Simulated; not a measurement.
# Molecular dynamics of HfO2

The input (input.yaml):

```yaml
crystal:
  lattice:
    - [5.316346, 0.0, 0.0]
    - [0.0, 5.352579, 0.0]
    - [-0.857673, 0.0, 5.447125]
  atoms:
    - { symbol: Hf, position: [0.28, 0.0492, 0.217] }
    - { symbol: Hf, position: [0.72, 0.5492, 0.283] }
    - { symbol: Hf, position: [0.72, 0.9508, 0.783] }
    - { symbol: Hf, position: [0.28, 0.4508, 0.717] }
    - { symbol: O, position: [0.0693, 0.3265, 0.3429] }
    - { symbol: O, position: [0.9307, 0.8265, 0.1571] }
    - { symbol: O, position: [0.9307, 0.6735, 0.6571] }
    - { symbol: O, position: [0.0693, 0.1735, 0.8429] }
    - { symbol: O, position: [0.4607, 0.7489, 0.4888] }
    - { symbol: O, position: [0.5393, 0.2489, 0.0112] }
    - { symbol: O, position: [0.5393, 0.2511, 0.5112] }
    - { symbol: O, position: [0.4607, 0.7511, 0.9888] }
basis:
  ecutwfc: 420.0
kpoints:
  mp_grid: { grid: [3, 3, 3] }
hamiltonian:
  xc: lda
  pseudopotentials: { kind: paw, paw: { folder: soft_1 } }
scf:
  occupations: { method: fermi_dirac, width: 0.3 }
  lower_state_search: "off"
md:
  timestep: 0.75
  n_steps: 140
  ensemble: nvt_langevin
  temperature: 3500.0
  initial_velocities: maxwell_boltzmann
  seed: 267921
  friction: 0.02
```

Launched with:

```bash
$ dft run input.yaml --threads 2 --pin off --max-ram 5120MiB --backend cpu --events-out ev --progress --plain --runs-dir out
```

It starts from an unrelaxed structure (largest force component 0.84 eV/Å).

Output, in part (step lines):

```
md step     0: t =     0.00 fs  T =  3208.3 K  F+E_penalty+E_count = -66372.83899204 eV  E_kin = 4.976510 eV  (11 SCF iters)
md step     1: t =     0.75 fs  T =  3359.4 K  F+E_penalty+E_count = -66372.82599337 eV  E_kin = 5.210820 eV  (9 SCF iters)
md step     2: t =     1.50 fs  T =  3338.1 K  F+E_penalty+E_count = -66372.78854193 eV  E_kin = 5.177740 eV  (9 SCF iters)
md step     3: t =     2.25 fs  T =  3402.7 K  F+E_penalty+E_count = -66372.72636080 eV  E_kin = 5.278063 eV  (8 SCF iters)
md step     4: t =     3.00 fs  T =  3568.7 K  F+E_penalty+E_count = -66372.63799381 eV  E_kin = 5.535453 eV  (8 SCF iters)
md step     5: t =     3.75 fs  T =  3497.4 K  F+E_penalty+E_count = -66372.51967263 eV  E_kin = 5.424866 eV  (6 SCF iters)
md step     6: t =     4.50 fs  T =  3200.7 K  F+E_penalty+E_count = -66372.37602342 eV  E_kin = 4.964661 eV  (7 SCF iters)
md step     7: t =     5.25 fs  T =  3455.5 K  F+E_penalty+E_count = -66372.20683904 eV  E_kin = 5.359971 eV  (6 SCF iters)
[... lines left out ...]
md step   139: t =   104.25 fs  T =  3730.9 K  F+E_penalty+E_count = -66369.38966535 eV  E_kin = 5.787094 eV  (6 SCF iters)
md step   140: t =   105.00 fs  T =  3834.8 K  F+E_penalty+E_count = -66369.37756663 eV  E_kin = 5.948295 eV  (9 SCF iters)
```

The steps, from the saved trajectory:

| time (fs) | T (K) | potential energy less start (eV) |
| --- | --- | --- |
| 0 | 3208 | 0.000 |
| 3 | 3569 | 0.201 |
| 6 | 3372 | 0.836 |
| 9 | 2618 | 1.866 |
| 12 | 2203 | 2.852 |
| 15 | 2475 | 3.351 |
| 18 | 2690 | 3.235 |
| 21 | 2662 | 3.074 |
| 24 | 3013 | 3.134 |
| 27 | 2516 | 3.265 |
| 30 | 2178 | 3.116 |
| 33 | 2755 | 2.798 |
| 36 | 3691 | 2.393 |
| 39 | 4492 | 2.261 |
| 42 | 4531 | 2.450 |
| 45 | 4293 | 2.939 |
| 48 | 2994 | 3.562 |
| 51 | 2777 | 3.933 |
| 54 | 3070 | 4.104 |
| 57 | 3260 | 4.064 |
| 60 | 3403 | 4.149 |
| 63 | 3745 | 4.355 |
| 66 | 3467 | 4.624 |
| 69 | 3805 | 4.829 |
| 72 | 2755 | 5.074 |
| 75 | 2815 | 5.236 |
| 78 | 2862 | 5.011 |
| 81 | 3311 | 4.684 |
| 84 | 2869 | 4.360 |
| 87 | 3293 | 3.793 |
| 90 | 3105 | 3.295 |
| 93 | 3444 | 3.049 |
| 96 | 3778 | 3.097 |
| 99 | 3843 | 3.225 |
| 102 | 3676 | 3.395 |
| 105 | 3835 | 3.461 |

The run went to its last step. A run of 0.1 ps of so small a system gives no equilibrium averages. Limits of this set-up: PAW files made for another functional.

Mean squared displacements from the first frame to the last, about the centre of mass: Hf 0.05 Å², O 0.25 Å².

Last frame:

```xyz
12
Lattice="5.3163 0.0000 0.0000 0.0000 5.3526 0.0000 -0.8577 0.0000 5.4471" Properties=species:S:1:pos:R:3
Hf 1.206 0.554 1.294
Hf 3.791 2.861 1.774
Hf 3.258 5.168 4.669
Hf 0.763 2.570 4.196
O 0.214 1.813 2.419
O 5.375 4.429 1.008
O 4.467 3.776 3.521
O -0.342 0.941 4.825
O 2.036 3.445 3.245
O 3.076 1.290 0.843
O 2.156 0.996 3.371
O 2.118 3.835 5.725
```

The run took 27 min on 2 threads of Arm Neoverse V1 (shared host), peak memory 0.75 GiB.
